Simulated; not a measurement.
# P: one atom moved over a plane

This session takes P and sets out to map the energy of atom 1 (P) over a plane.

Program: an electronic-structure code. Level of theory: DFT r2SCAN, scalar-relativistic, plane waves, PAW. These are calculated values, not measurements.

**1. The starting structure**

It takes space group Imma (No. 74, orthorhombic). The conventional cell has a = 3.383 Å, b = 5.030 Å, c = 3.718 Å, α = 90.00°, β = 90.00°, γ = 90.00°. P (site symmetry mm2) is surrounded by 4 P at 2.24 to 2.55 Å.

Structure file:

```cif
data_structure
_symmetry_space_group_name_H-M 'Imma'
_symmetry_Int_Tables_number 74
_cell_length_a 3.3830
_cell_length_b 5.0303
_cell_length_c 3.7179
_cell_angle_alpha 90.000
_cell_angle_beta 90.000
_cell_angle_gamma 90.000
_cell_volume 63.27
loop_
_atom_site_label
_atom_site_type_symbol
_atom_site_symmetry_multiplicity
_atom_site_Wyckoff_symbol
_atom_site_fract_x
_atom_site_fract_y
_atom_site_fract_z
_atom_site_occupancy
P1 P 4 e 0.50000 0.25000 0.55331 1
```

The structure comes from the Materials Project (structure only).

**2. Probe: one point at the start**

Contents of input.yaml:

```yaml
crystal:
  lattice:
    - [-1.6915100431, 2.5151650373, 1.8589441358]
    - [1.6915100431, -2.5151650373, 1.8589441358]
    - [1.6915100431, 2.5151650373, -1.8589441358]
  atoms:
    - { symbol: P, position: [0.80330911, 0.05330911, 0.75] }
    - { symbol: P, position: [0.19669089, 0.94669089, 0.25] }
basis:
  ecutwfc: 350.0
kpoints:
  mp_grid: { grid: [8, 8, 8] }
hamiltonian:
  xc: r2scan
scf:
  occupations: { method: gaussian, width: 0.1 }
output:
  forces: true
  stress: true
  eigenvalues: true
```

The run is started by

```
dft run input.yaml --threads 1 --pin off --max-ram 2560MiB --backend cpu --events-out ev --progress --plain --runs-dir out
```

What it wrote (excerpt; [...] marks lines left out):

```text
Warning: basis.ecutwfc = 350 eV is below the records' recommended 500 eV, and the density's cutoff is lower with it unless basis.ecutrho_ratio is high enough to keep the records' density cutoff: compare with a run at a higher cutoff
Warning: RAYON_NUM_THREADS=1 ignored (pool sized by the plan → 1); use --threads N
[...]
Pseudopotentials: kind: paw
Pseudopotential: P, paw, valence charge 5, recommended cutoff 500 eV (meta_gga), P.paw
Functional definition: r2SCAN
[...]
Crystal: 2 atoms, lattice volume = 31.635 Å³
Basis set: ecut = 350 eV, 487 PW (Γ), exchange–correlation on 96×96×96 points (64 copies of the dense FFT grid, shifted against one another)
Bands: 9, of which v1, the nominal top of the filled ones, is band 5 counted from 1 (4 counted from 0)
Symmetry: 8 space group operations
Space group: Imma (ITA 74), of the structure as read, at distance tolerance 3.2e-5 Å
k-points: 95 of 512
[...]
SCF iter   1: F=—  HF=-1518.094505 eV  |F-HF|=—  |Δ(HF+E_count)|=         —  Δρ=5.62e-3  dr2=6.55e-3  dr2_τ=1.17e-2  ethr=1.77e-3  ⟨swp⟩=6.4  Hψ=7460  notcnv=0
[...]
SCF iter   6: F=-1518.129211 eV  HF=-1518.129211 eV  |F-HF|=1.27e-9  |Δ(HF+E_count)|=   1.07e-7  Δρ=2.51e-6  dr2=1.32e-9  dr2_τ=2.45e-11  ethr=1.00e-9  ⟨swp⟩=7.1  Hψ=4904  notcnv=0
[...]
SCF converged after 6 iterations
Free energy (F): -1518.129211 eV
[...]
E sigma→0 (E₀):  -1518.128899 eV
Entropy (-TS):   -0.000624 eV (-0.312 meV/atom)
Fermi energy:    10.426763 eV
[...]
--- Forces (eV/Å), atoms counted from 1 ---
  atom   1  P      0.00000000     0.00000000    -0.16963988
  atom   2  P      0.00000000     0.00000000     0.16963988
[...]
--- Stress (GPa, compression-positive) ---
        1.604199       0.000000       0.000000
        0.000000       2.055655       0.000000
        0.000000       0.000000       1.232970
  P = ⅓ Tr σ = 1.6309 GPa (16.309 kbar)
--- Band table (eV; the first three rows and the last of 95) ---
  k-point 0: bands = ["-6.9920", "6.9123", "7.1681", "7.2621", "7.8717", "11.8210", "12.8292", "14.6634", "15.7143"]
[...]
```

It took 7.5 s on 1 thread of Intel Xeon at 2.50GHz (Skylake/Cascade Lake), shared host; peak memory 0.36 GiB.

The cell is taken as given, not relaxed at this level.

**3. The reference: the undisturbed cell on the scan's mesh**

Changes to input.yaml since step 2:

```diff
@@ -11,3 +11,3 @@
 kpoints:
-  mp_grid: { grid: [8, 8, 8] }
+  mp_grid: { grid: [10, 10, 10] }
 hamiltonian:
@@ -15,3 +15,3 @@
 scf:
-  occupations: { method: gaussian, width: 0.1 }
+  occupations: { method: gaussian, width: 0.15 }
 output:
```

The run is started by

```
dft run input.yaml --threads 1 --pin off --max-ram 2560MiB --backend cpu --events-out ev --progress --plain --runs-dir out
```

What it wrote (excerpt; [...] marks lines left out):

```text
Warning: basis.ecutwfc = 350 eV is below the records' recommended 500 eV, and the density's cutoff is lower with it unless basis.ecutrho_ratio is high enough to keep the records' density cutoff: compare with a run at a higher cutoff
Warning: RAYON_NUM_THREADS=1 ignored (pool sized by the plan → 1); use --threads N
[...]
[... 3 set-up lines as earlier in the session ...]
[...]
Crystal: 2 atoms, lattice volume = 31.635 Å³
Basis set: ecut = 350 eV, 487 PW (Γ), exchange–correlation on 96×96×96 points (64 copies of the dense FFT grid, shifted against one another)
Bands: 9, of which v1, the nominal top of the filled ones, is band 5 counted from 1 (4 counted from 0)
[... 2 set-up lines as earlier in the session ...]
k-points: 171 of 1000
[...]
SCF iter   1: F=—  HF=-1518.089666 eV  |F-HF|=—  |Δ(HF+E_count)|=         —  Δρ=5.66e-3  dr2=6.65e-3  dr2_τ=1.17e-2  ethr=1.77e-3  ⟨swp⟩=6.4  Hψ=13283  notcnv=0
[...]
SCF iter   7: F=-1518.124722 eV  HF=-1518.124722 eV  |F-HF|=1.94e-9  |Δ(HF+E_count)|=   8.80e-8  Δρ=3.75e-6  dr2=3.66e-9  dr2_τ=7.67e-11  ethr=1.00e-9  ⟨swp⟩=4.7  Hψ=5080  notcnv=0
[...]
SCF converged after 7 iterations
Free energy (F): -1518.124722 eV
[...]
E sigma→0 (E₀):  -1518.123721 eV
Entropy (-TS):   -0.002001 eV (-1.000 meV/atom)
Fermi energy:    10.352083 eV
[...]
--- Forces (eV/Å), atoms counted from 1 ---
  atom   1  P      0.00000000     0.00000000    -0.16099000
  atom   2  P      0.00000000     0.00000000     0.16099000
[...]
--- Stress (GPa, compression-positive) ---
        2.010662       0.000000       0.000000
        0.000000       1.430232       0.000000
        0.000000       0.000000       1.648150
  P = ⅓ Tr σ = 1.6963 GPa (16.963 kbar)
--- Band table (eV; the first three rows and the last of 171) ---
  k-point 0: bands = ["-6.9912", "6.9143", "7.1695", "7.2636", "7.8707", "11.8207", "12.8291", "14.6645", "15.7146"]
[...]
```

It took 10 s on 1 thread of Intel Xeon at 2.50GHz (Skylake/Cascade Lake), shared host; peak memory 0.39 GiB.

The reference gives a free energy of -1518.1247 eV, pressure 1.70 GPa, largest force 0.161 eV/Å and gap on the mesh none (metal).

**4. Next: one atom moved over a plane**

Atom 1 (P) is moved by p along (0.707, 0.707, 0.000) and q along (0.000, 0.000, 1.000) (Å), all else fixed; its images in the other cells move with it. Points alike by symmetry are run once.

**5. At p = -0.300, q = -0.300**

Changes to input.yaml since step 3:

```diff
@@ -6,3 +6,3 @@
   atoms:
-    - { symbol: P, position: [0.80330911, 0.05330911, 0.75] }
+    - { symbol: P, position: [0.6804475436, -0.0900867861, 0.6451244716] }
     - { symbol: P, position: [0.19669089, 0.94669089, 0.25] }
```

The run is started by

```
dft run input.yaml --threads 1 --pin off --max-ram 2560MiB --backend cpu --events-out ev --progress --plain --runs-dir out
```

What it wrote (excerpt; [...] marks lines left out):

```text
Warning: basis.ecutwfc = 350 eV is below the records' recommended 500 eV, and the density's cutoff is lower with it unless basis.ecutrho_ratio is high enough to keep the records' density cutoff: compare with a run at a higher cutoff
Warning: RAYON_NUM_THREADS=1 ignored (pool sized by the plan → 1); use --threads N
[...]
[... 3 set-up lines as earlier in the session ...]
[...]
Crystal: 2 atoms, lattice volume = 31.635 Å³
Basis set: ecut = 350 eV, 487 PW (Γ), exchange–correlation on 96×96×96 points (64 copies of the dense FFT grid, shifted against one another)
Bands: 9, of which v1, the nominal top of the filled ones, is band 5 counted from 1 (4 counted from 0)
Symmetry: 2 space group operations
Space group: P-1 (ITA 2), of the structure as read, at distance tolerance 3.2e-5 Å
k-points: 504 of 1000
[...]
SCF iter   1: F=—  HF=-1517.963358 eV  |F-HF|=—  |Δ(HF+E_count)|=         —  Δρ=5.43e-3  dr2=5.77e-3  dr2_τ=8.95e-3  ethr=1.77e-3  ⟨swp⟩=6.4  Hψ=38910  notcnv=0
[...]
SCF iter   7: F=-1517.997362 eV  HF=-1517.997362 eV  |F-HF|=3.67e-9  |Δ(HF+E_count)|=   9.58e-8  Δρ=5.28e-6  dr2=8.14e-9  dr2_τ=1.49e-10  ethr=1.00e-9  ⟨swp⟩=4.7  Hψ=15549  notcnv=0
[...]
SCF converged after 7 iterations
Free energy (F): -1517.997362 eV
[...]
E sigma→0 (E₀):  -1517.995308 eV
Entropy (-TS):   -0.004107 eV (-2.054 meV/atom)
Fermi energy:    9.988888 eV
[...]
--- Forces (eV/Å), atoms counted from 1 ---
  atom   1  P      0.17209367    -0.15055346     0.12910822
  atom   2  P     -0.17209367     0.15055346    -0.12910822
[...]
--- Stress (GPa, compression-positive) ---
        6.087697       3.852689      -0.969408
        3.852689      -4.476957      -1.991714
       -0.969407      -1.991713      -9.514604
  P = ⅓ Tr σ = -2.6346 GPa (-26.346 kbar)
--- Band table (eV; the first three rows and the last of 504) ---
  k-point 0: bands = ["-6.8555", "6.5168", "7.1871", "7.2559", "8.5297", "12.7736", "12.9331", "14.4173", "15.4978"]
[...]
```

Wall time 32 s (1 thread of Intel Xeon at 2.50GHz (Skylake/Cascade Lake), shared host); peak memory 0.46 GiB.

**6. Point p = -0.300, q = 0.000**

Changes to input.yaml since step 5:

```diff
@@ -6,3 +6,3 @@
   atoms:
-    - { symbol: P, position: [0.6804475436, -0.0900867861, 0.6451244716] }
+    - { symbol: P, position: [0.7611385106, -0.009395819, 0.6451244716] }
     - { symbol: P, position: [0.19669089, 0.94669089, 0.25] }
```

The run is started by

```
dft run input.yaml --threads 1 --pin off --max-ram 2560MiB --backend cpu --events-out ev --progress --plain --runs-dir out
```

What it wrote (excerpt; [...] marks lines left out):

```text
[...]
SCF converged after 7 iterations
Free energy (F): -1517.914320 eV
[...]
E sigma→0 (E₀):  -1517.912482 eV
Entropy (-TS):   -0.003677 eV (-1.838 meV/atom)
Fermi energy:    10.188973 eV
[...]
--- Forces (eV/Å), atoms counted from 1 ---
  atom   1  P      1.68618400     0.32949248    -1.18494579
  atom   2  P     -1.68618400    -0.32949248     1.18494579
[...]
--- Stress (GPa, compression-positive) ---
        8.714162       0.582219      -7.893449
        0.582218       3.323495      -3.767653
       -7.893449      -3.767655       4.615791
  P = ⅓ Tr σ = 5.5511 GPa (55.511 kbar)
--- Band table (eV; the first three rows and the last of 504) ---
  k-point 0: bands = ["-7.1334", "5.9639", "7.3074", "7.8050", "8.0165", "11.2997", "11.9957", "14.6847", "15.8750"]
[...]
```

It took 32 s on 1 thread of Intel Xeon at 2.50GHz (Skylake/Cascade Lake), shared host; peak memory 0.46 GiB.

**7. Point p = -0.300, q = 0.300**

Changes to input.yaml since step 6:

```diff
@@ -6,3 +6,3 @@
   atoms:
-    - { symbol: P, position: [0.7611385106, -0.009395819, 0.6451244716] }
+    - { symbol: P, position: [0.8418294777, 0.071295148, 0.6451244716] }
     - { symbol: P, position: [0.19669089, 0.94669089, 0.25] }
```

The run is started by

```
dft run input.yaml --threads 1 --pin off --max-ram 2560MiB --backend cpu --events-out ev --progress --plain --runs-dir out
```

What it wrote (excerpt; [...] marks lines left out):

```text
[...]
SCF converged after 7 iterations
Free energy (F): -1517.075678 eV
[...]
E sigma→0 (E₀):  -1517.072427 eV
Entropy (-TS):   -0.006501 eV (-3.250 meV/atom)
Fermi energy:    9.760684 eV
[...]
--- Forces (eV/Å), atoms counted from 1 ---
  atom   1  P      4.00429272     0.10573730    -4.65471412
  atom   2  P     -4.00429272    -0.10573730     4.65471412
[...]
--- Stress (GPa, compression-positive) ---
       31.395931      -4.249259     -21.655023
       -4.249260       6.638316       1.068242
      -21.655021       1.068240      25.523113
  P = ⅓ Tr σ = 21.1858 GPa (211.858 kbar)
--- Band table (eV; the first three rows and the last of 504) ---
  k-point 0: bands = ["-7.6930", "5.0067", "7.2214", "7.2232", "8.9587", "9.6623", "10.7022", "14.5795", "16.4905"]
[...]
```

Wall time 30 s (1 thread of Intel Xeon at 2.50GHz (Skylake/Cascade Lake), shared host); peak memory 0.46 GiB.

**8. p = 0.000, q = -0.300**

Changes to input.yaml since step 7:

```diff
@@ -6,3 +6,3 @@
   atoms:
-    - { symbol: P, position: [0.8418294777, 0.071295148, 0.6451244716] }
+    - { symbol: P, position: [0.722618143, -0.027381857, 0.75] }
     - { symbol: P, position: [0.19669089, 0.94669089, 0.25] }
```

The run is started by

```
dft run input.yaml --threads 1 --pin off --max-ram 2560MiB --backend cpu --events-out ev --progress --plain --runs-dir out
```

What it wrote (excerpt; [...] marks lines left out):

```text
Warning: basis.ecutwfc = 350 eV is below the records' recommended 500 eV, and the density's cutoff is lower with it unless basis.ecutrho_ratio is high enough to keep the records' density cutoff: compare with a run at a higher cutoff
Warning: RAYON_NUM_THREADS=1 ignored (pool sized by the plan → 1); use --threads N
[...]
[... 3 set-up lines as earlier in the session ...]
[...]
Crystal: 2 atoms, lattice volume = 31.635 Å³
Basis set: ecut = 350 eV, 487 PW (Γ), exchange–correlation on 96×96×96 points (64 copies of the dense FFT grid, shifted against one another)
Bands: 9, of which v1, the nominal top of the filled ones, is band 5 counted from 1 (4 counted from 0)
[... 2 set-up lines as earlier in the session ...]
k-points: 171 of 1000
[...]
SCF iter   1: F=—  HF=-1517.881616 eV  |F-HF|=—  |Δ(HF+E_count)|=         —  Δρ=4.95e-3  dr2=4.23e-3  dr2_τ=6.98e-3  ethr=1.77e-3  ⟨swp⟩=6.3  Hψ=12826  notcnv=0
[...]
SCF iter   6: F=-1517.916597 eV  HF=-1517.916597 eV  |F-HF|=1.15e-8  |Δ(HF+E_count)|=   4.72e-8  Δρ=1.34e-5  dr2=6.18e-8  dr2_τ=1.15e-9  ethr=1.00e-9  ⟨swp⟩=7.8  Hψ=9402  notcnv=0
[...]
SCF converged after 6 iterations
Free energy (F): -1517.916597 eV
[...]
E sigma→0 (E₀):  -1517.912709 eV
Entropy (-TS):   -0.007775 eV (-3.888 meV/atom)
Fermi energy:    9.854267 eV
[...]
--- Forces (eV/Å), atoms counted from 1 ---
  atom   1  P      0.00000000     0.00000000     0.70631204
  atom   2  P      0.00000000     0.00000000    -0.70631204
[...]
--- Stress (GPa, compression-positive) ---
       -0.325208       0.000000       0.000000
        0.000000      -9.175757       0.000000
        0.000000       0.000000     -12.191350
  P = ⅓ Tr σ = -7.2308 GPa (-72.308 kbar)
--- Band table (eV; the first three rows and the last of 171) ---
  k-point 0: bands = ["-6.7484", "6.7488", "7.1604", "7.4597", "8.2468", "13.7623", "14.3752", "14.5807", "15.0748"]
[...]
```

It took 10 s on 1 thread of Intel Xeon at 2.50GHz (Skylake/Cascade Lake), shared host; peak memory 0.39 GiB.

**9. Point p = 0.000, q = 0.300**

Changes to input.yaml since step 8:

```diff
@@ -6,3 +6,3 @@
   atoms:
-    - { symbol: P, position: [0.722618143, -0.027381857, 0.75] }
+    - { symbol: P, position: [0.884000077, 0.134000077, 0.75] }
     - { symbol: P, position: [0.19669089, 0.94669089, 0.25] }
```

The run is started by

```
dft run input.yaml --threads 1 --pin off --max-ram 2560MiB --backend cpu --events-out ev --progress --plain --runs-dir out
```

What it wrote (excerpt; [...] marks lines left out):

```text
[...]
SCF converged after 7 iterations
Free energy (F): -1517.530445 eV
[...]
E sigma→0 (E₀):  -1517.528646 eV
Entropy (-TS):   -0.003598 eV (-1.799 meV/atom)
Fermi energy:    9.927931 eV
[...]
--- Forces (eV/Å), atoms counted from 1 ---
  atom   1  P      0.00000000     0.00000000    -3.95496814
  atom   2  P      0.00000000     0.00000000     3.95496814
[...]
--- Stress (GPa, compression-positive) ---
       23.505514       0.000000       0.000000
        0.000000       1.231440       0.000000
        0.000000       0.000000      20.584766
  P = ⅓ Tr σ = 15.1072 GPa (151.072 kbar)
--- Band table (eV; the first three rows and the last of 171) ---
  k-point 0: bands = ["-7.5830", "5.2734", "7.2545", "7.2957", "8.5609", "9.9662", "11.2340", "15.0816", "15.2728"]
[...]
```

It took 11 s on 1 thread of Intel Xeon at 2.50GHz (Skylake/Cascade Lake), shared host; peak memory 0.39 GiB.

**10. p = -0.300, q = -0.150**

Changes to input.yaml since step 9:

```diff
@@ -6,3 +6,3 @@
   atoms:
-    - { symbol: P, position: [0.884000077, 0.134000077, 0.75] }
+    - { symbol: P, position: [0.7207930271, -0.0497413025, 0.6451244716] }
     - { symbol: P, position: [0.19669089, 0.94669089, 0.25] }
```

The run is started by

```
dft run input.yaml --threads 1 --pin off --max-ram 2560MiB --backend cpu --events-out ev --progress --plain --runs-dir out
```

What it wrote (excerpt; [...] marks lines left out):

```text
[...]
SCF converged after 7 iterations
Free energy (F): -1518.004691 eV
[...]
E sigma→0 (E₀):  -1518.002534 eV
Entropy (-TS):   -0.004314 eV (-2.157 meV/atom)
Fermi energy:    10.172893 eV
[...]
--- Forces (eV/Å), atoms counted from 1 ---
  atom   1  P      0.79475448     0.06124744    -0.15100554
  atom   2  P     -0.79475448    -0.06124744     0.15100554
[...]
--- Stress (GPa, compression-positive) ---
        6.243225       2.991896      -3.082603
        2.991896      -1.118412      -3.879717
       -3.082603      -3.879718      -3.808972
  P = ⅓ Tr σ = 0.4386 GPa (4.386 kbar)
--- Band table (eV; the first three rows and the last of 504) ---
  k-point 0: bands = ["-6.9503", "6.2633", "7.2806", "7.5306", "8.2761", "12.1452", "12.5141", "14.9559", "15.1730"]
[...]
```

Wall time 29 s (1 thread of Intel Xeon at 2.50GHz (Skylake/Cascade Lake), shared host); peak memory 0.46 GiB.

**11. p = -0.300, q = 0.150**

Changes to input.yaml since step 10:

```diff
@@ -6,3 +6,3 @@
   atoms:
-    - { symbol: P, position: [0.7207930271, -0.0497413025, 0.6451244716] }
+    - { symbol: P, position: [0.8014839941, 0.0309496645, 0.6451244716] }
     - { symbol: P, position: [0.19669089, 0.94669089, 0.25] }
```

The run is started by

```
dft run input.yaml --threads 1 --pin off --max-ram 2560MiB --backend cpu --events-out ev --progress --plain --runs-dir out
```

What it wrote (excerpt; [...] marks lines left out):

```text
Warning: basis.ecutwfc = 350 eV is below the records' recommended 500 eV, and the density's cutoff is lower with it unless basis.ecutrho_ratio is high enough to keep the records' density cutoff: compare with a run at a higher cutoff
Warning: RAYON_NUM_THREADS=1 ignored (pool sized by the plan → 1); use --threads N
[...]
[... 3 set-up lines as earlier in the session ...]
[...]
Crystal: 2 atoms, lattice volume = 31.635 Å³
Basis set: ecut = 350 eV, 487 PW (Γ), exchange–correlation on 96×96×96 points (64 copies of the dense FFT grid, shifted against one another)
Bands: 9, of which v1, the nominal top of the filled ones, is band 5 counted from 1 (4 counted from 0)
[... 2 set-up lines as earlier in the session ...]
k-points: 504 of 1000
[...]
SCF iter   1: F=—  HF=-1517.595589 eV  |F-HF|=—  |Δ(HF+E_count)|=         —  Δρ=4.77e-3  dr2=4.97e-3  dr2_τ=2.09e-2  ethr=1.77e-3  ⟨swp⟩=6.9  Hψ=40783  notcnv=0
[...]
SCF iter   7: F=-1517.625944 eV  HF=-1517.625944 eV  |F-HF|=2.69e-9  |Δ(HF+E_count)|=   2.45e-8  Δρ=7.52e-6  dr2=1.36e-8  dr2_τ=4.36e-10  ethr=1.00e-9  ⟨swp⟩=7.5  Hψ=25654  notcnv=0
[...]
SCF converged after 7 iterations
Free energy (F): -1517.625944 eV
[...]
E sigma→0 (E₀):  -1517.623841 eV
Entropy (-TS):   -0.004206 eV (-2.103 meV/atom)
Fermi energy:    10.032119 eV
[...]
--- Forces (eV/Å), atoms counted from 1 ---
  atom   1  P      2.66369708     0.42586823    -2.70783385
  atom   2  P     -2.66369708    -0.42586823     2.70783385
[...]
--- Stress (GPa, compression-positive) ---
       15.288654      -1.926602     -14.234900
       -1.926605       5.584837      -2.210175
      -14.234898      -2.210178      15.350783
  P = ⅓ Tr σ = 12.0748 GPa (120.748 kbar)
--- Band table (eV; the first three rows and the last of 504) ---
  k-point 0: bands = ["-7.3926", "5.5707", "7.2952", "7.4268", "8.4528", "10.4603", "11.3428", "14.5871", "16.3427"]
[...]
```

Wall time 28 s (1 thread of Intel Xeon at 2.50GHz (Skylake/Cascade Lake), shared host); peak memory 0.46 GiB.

**12. p = -0.150, q = -0.300**

Changes to input.yaml since step 11:

```diff
@@ -6,3 +6,3 @@
   atoms:
-    - { symbol: P, position: [0.8014839941, 0.0309496645, 0.6451244716] }
+    - { symbol: P, position: [0.7015328433, -0.0587343216, 0.6975622358] }
     - { symbol: P, position: [0.19669089, 0.94669089, 0.25] }
```

The run is started by

```
dft run input.yaml --threads 1 --pin off --max-ram 2560MiB --backend cpu --events-out ev --progress --plain --runs-dir out
```

What it wrote (excerpt; [...] marks lines left out):

```text
[...]
SCF converged after 7 iterations
Free energy (F): -1517.956361 eV
[...]
E sigma→0 (E₀):  -1517.953211 eV
Entropy (-TS):   -0.006299 eV (-3.149 meV/atom)
Fermi energy:    9.884537 eV
[...]
--- Forces (eV/Å), atoms counted from 1 ---
  atom   1  P     -0.13633311    -0.43682299     0.53058969
  atom   2  P      0.13633311     0.43682299    -0.53058969
[...]
--- Stress (GPa, compression-positive) ---
        1.190632       1.387149      -0.546286
        1.387149      -7.379467      -1.278671
       -0.546286      -1.278671     -11.715376
  P = ⅓ Tr σ = -5.9681 GPa (-59.681 kbar)
--- Band table (eV; the first three rows and the last of 504) ---
  k-point 0: bands = ["-6.7728", "6.6947", "7.1863", "7.4002", "8.3072", "13.4840", "13.6993", "14.7202", "15.1067"]
[...]
```

Wall time 28 s (1 thread of Intel Xeon at 2.50GHz (Skylake/Cascade Lake), shared host); peak memory 0.46 GiB.

(Part 1 of 2 ends here.)
